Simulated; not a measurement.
**Ionisation of Cl⁺: one atom, several choices of relativity**

Aim: the ionisation energy of Cl⁺ ([Ne] 3s2 3p4) to Cl²⁺ ([Ne] 3s2 3p3) for each choice of relativity, and which comes nearest the tabulated value.

The numbers are computed with a radial shooting solver on a logarithmic mesh, Libxc functionals (Kohn-Sham, PBEsol, spin-unpolarised, spherical densities), except any that are marked as measured or tabulated.

## Step 1: What is computed

| Item | Value |
| --- | --- |
| element | chlorine (Z = 17) |
| charge | +1 |
| electrons | 16 |
| configuration | [Ne] 3s2 3p4 |
| ion | Cl²⁺, [Ne] 3s2 3p3 |
| choices | non-relativistic; scalar-relativistic; Dirac, 2j+1 shares; Dirac, low j first; scalar-relativistic, finite nucleus; Dirac, 2j+1 shares, finite nucleus; Dirac, c × 10; Dirac, c × 3; Dirac, c × 0.85 |

## Step 2: non-relativistic: Cl⁺

Settings of this run:

```text
Z 17
configuration [Ne] 3s2 3p4
relativity non-relativistic
functional pbe_sol,pbe_sol
spin unpolarised
nucleus point
```

Launch:

```bash
$ python run_ks.py task.json out
```

All runs below come from this command, one after another.

## Step 3: non-relativistic: Cl²⁺

Settings of this run:

```text
Z 17
configuration [Ne] 3s2 3p3
relativity non-relativistic
functional pbe_sol,pbe_sol
spin unpolarised
nucleus point
```

## Step 4: scalar-relativistic: Cl⁺

Settings of this run:

```text
Z 17
configuration [Ne] 3s2 3p4
relativity scalar-relativistic
functional pbe_sol,pbe_sol
spin unpolarised
nucleus point
c 137.035999084
```

## Step 5: scalar-relativistic: Cl²⁺

Settings of this run:

```text
Z 17
configuration [Ne] 3s2 3p3
relativity scalar-relativistic
functional pbe_sol,pbe_sol
spin unpolarised
nucleus point
c 137.035999084
```

## Step 6: Dirac, 2j+1 shares: Cl⁺

Settings of this run:

```text
Z 17
configuration [Ne] 3s2 3p4
relativity Dirac
functional pbe_sol,pbe_sol
spin unpolarised
j_filling average
nucleus point
c 137.035999084
```

## Step 7: Dirac, 2j+1 shares: Cl²⁺

Changes since step 6:

```diff
@@ -1,3 +1,3 @@
 Z 17
-configuration [Ne] 3s2 3p4
+configuration [Ne] 3s2 3p3
 relativity Dirac
```

## Step 8: Dirac, low j first: Cl⁺

Settings of this run:

```text
Z 17
configuration [Ne] 3s2 3p4
relativity Dirac
functional pbe_sol,pbe_sol
spin unpolarised
j_filling energy
nucleus point
c 137.035999084
```

## Step 9: Dirac, low j first: Cl²⁺

Changes since step 8:

```diff
@@ -1,3 +1,3 @@
 Z 17
-configuration [Ne] 3s2 3p4
+configuration [Ne] 3s2 3p3
 relativity Dirac
```

## Step 10: scalar-relativistic, finite nucleus: Cl⁺

Settings of this run:

```text
Z 17
configuration [Ne] 3s2 3p4
relativity scalar-relativistic
functional pbe_sol,pbe_sol
spin unpolarised
nucleus finite rms 3.3654 fm
c 137.035999084
```

## Step 11: scalar-relativistic, finite nucleus: Cl²⁺

Changes since step 10:

```diff
@@ -1,3 +1,3 @@
 Z 17
-configuration [Ne] 3s2 3p4
+configuration [Ne] 3s2 3p3
 relativity scalar-relativistic
```

## Step 12: Dirac, 2j+1 shares, finite nucleus: Cl⁺

Settings of this run:

```text
Z 17
configuration [Ne] 3s2 3p4
relativity Dirac
functional pbe_sol,pbe_sol
spin unpolarised
j_filling average
nucleus finite rms 3.3654 fm
c 137.035999084
```

## Step 13: Dirac, 2j+1 shares, finite nucleus: Cl²⁺

Changes since step 12:

```diff
@@ -1,3 +1,3 @@
 Z 17
-configuration [Ne] 3s2 3p4
+configuration [Ne] 3s2 3p3
 relativity Dirac
```

## Step 14: Dirac, c × 10: Cl⁺

Settings of this run:

```text
Z 17
configuration [Ne] 3s2 3p4
relativity Dirac
functional pbe_sol,pbe_sol
spin unpolarised
j_filling average
nucleus point
c 1370.35999
```

## Step 15: Dirac, c × 10: Cl²⁺

Changes since step 14:

```diff
@@ -1,3 +1,3 @@
 Z 17
-configuration [Ne] 3s2 3p4
+configuration [Ne] 3s2 3p3
 relativity Dirac
```

## Step 16: Dirac, c × 3: Cl⁺

Settings of this run:

```text
Z 17
configuration [Ne] 3s2 3p4
relativity Dirac
functional pbe_sol,pbe_sol
spin unpolarised
j_filling average
nucleus point
c 411.108
```

## Step 17: Dirac, c × 3: Cl²⁺

Changes since step 16:

```diff
@@ -1,3 +1,3 @@
 Z 17
-configuration [Ne] 3s2 3p4
+configuration [Ne] 3s2 3p3
 relativity Dirac
```

## Step 18: Dirac, c × 0.85: Cl⁺

Settings of this run:

```text
Z 17
configuration [Ne] 3s2 3p4
relativity Dirac
functional pbe_sol,pbe_sol
spin unpolarised
j_filling average
nucleus point
c 116.4806
```

## Step 19: Dirac, c × 0.85: Cl²⁺

Changes since step 18:

```diff
@@ -1,3 +1,3 @@
 Z 17
-configuration [Ne] 3s2 3p4
+configuration [Ne] 3s2 3p3
 relativity Dirac
```

What does the calculation give? Wanted: for each run, relativity; E(Cl⁺); Δ-SCF; −ε(HOMO); <r> HOMO; error.

As calculated:

```
                         relativity  E(Cl⁺) (hartree)  Δ-SCF (eV)  −ε(HOMO) (eV)  <r> HOMO (bohr)  error (eV)  time, both runs
                   non-relativistic        -458.76638      25.410         19.393            1.706       +1.60            0.1 s
                scalar-relativistic        -460.23239      25.398         19.381            1.705       +1.58           0.12 s
                 Dirac, 2j+1 shares        -460.23385      25.398         19.332            1.708       +1.58           0.13 s
                 Dirac, low j first        -460.23735      25.330         19.319            1.708       +1.52           0.12 s
scalar-relativistic, finite nucleus        -460.23187      25.398         19.381            1.705       +1.58            0.1 s
 Dirac, 2j+1 shares, finite nucleus        -460.23333      25.398         19.332            1.708       +1.58           0.12 s
                      Dirac, c × 10        -458.78094      25.410         19.393            1.706       +1.60           0.12 s
                       Dirac, c × 3        -458.92834      25.409         19.386            1.706       +1.59           0.12 s
                    Dirac, c × 0.85        -460.80342      25.394         19.308            1.709       +1.58           0.12 s
```

The NIST Atomic Spectra Database lists 23.814 eV (measured). Nearest is Dirac, low j first (+1.52 eV off), farthest non-relativistic (+1.60 eV). Runs with a scaled speed of light are not ranked. The ionisation energies span 0.08 eV, the total energies of Cl⁺ 55.4 eV (scaled speeds of light included): most of the change in the total cancels in the difference. From the non-relativistic level to Dirac, 2j+1 shares, finite nucleus the 1s level goes from -2749.1 to -2759.6 eV and the ionisation energy moves by -0.01 eV. Levels marked c × scale the speed of light and are no model of nature. Spin polarisation and multiplet splitting of open shells are left out at every level.

**Sources of the measured values.**

NIST Atomic Spectra Database reports: ionisation energy of Cl⁺ 23.8136 eV.

Run times: 18 timed runs behind this needed 0.05 to 0.07 s of wall time each (median 0.06 s), on one thread of Arm Neoverse V2. The hosts were shared, so the times are rough.
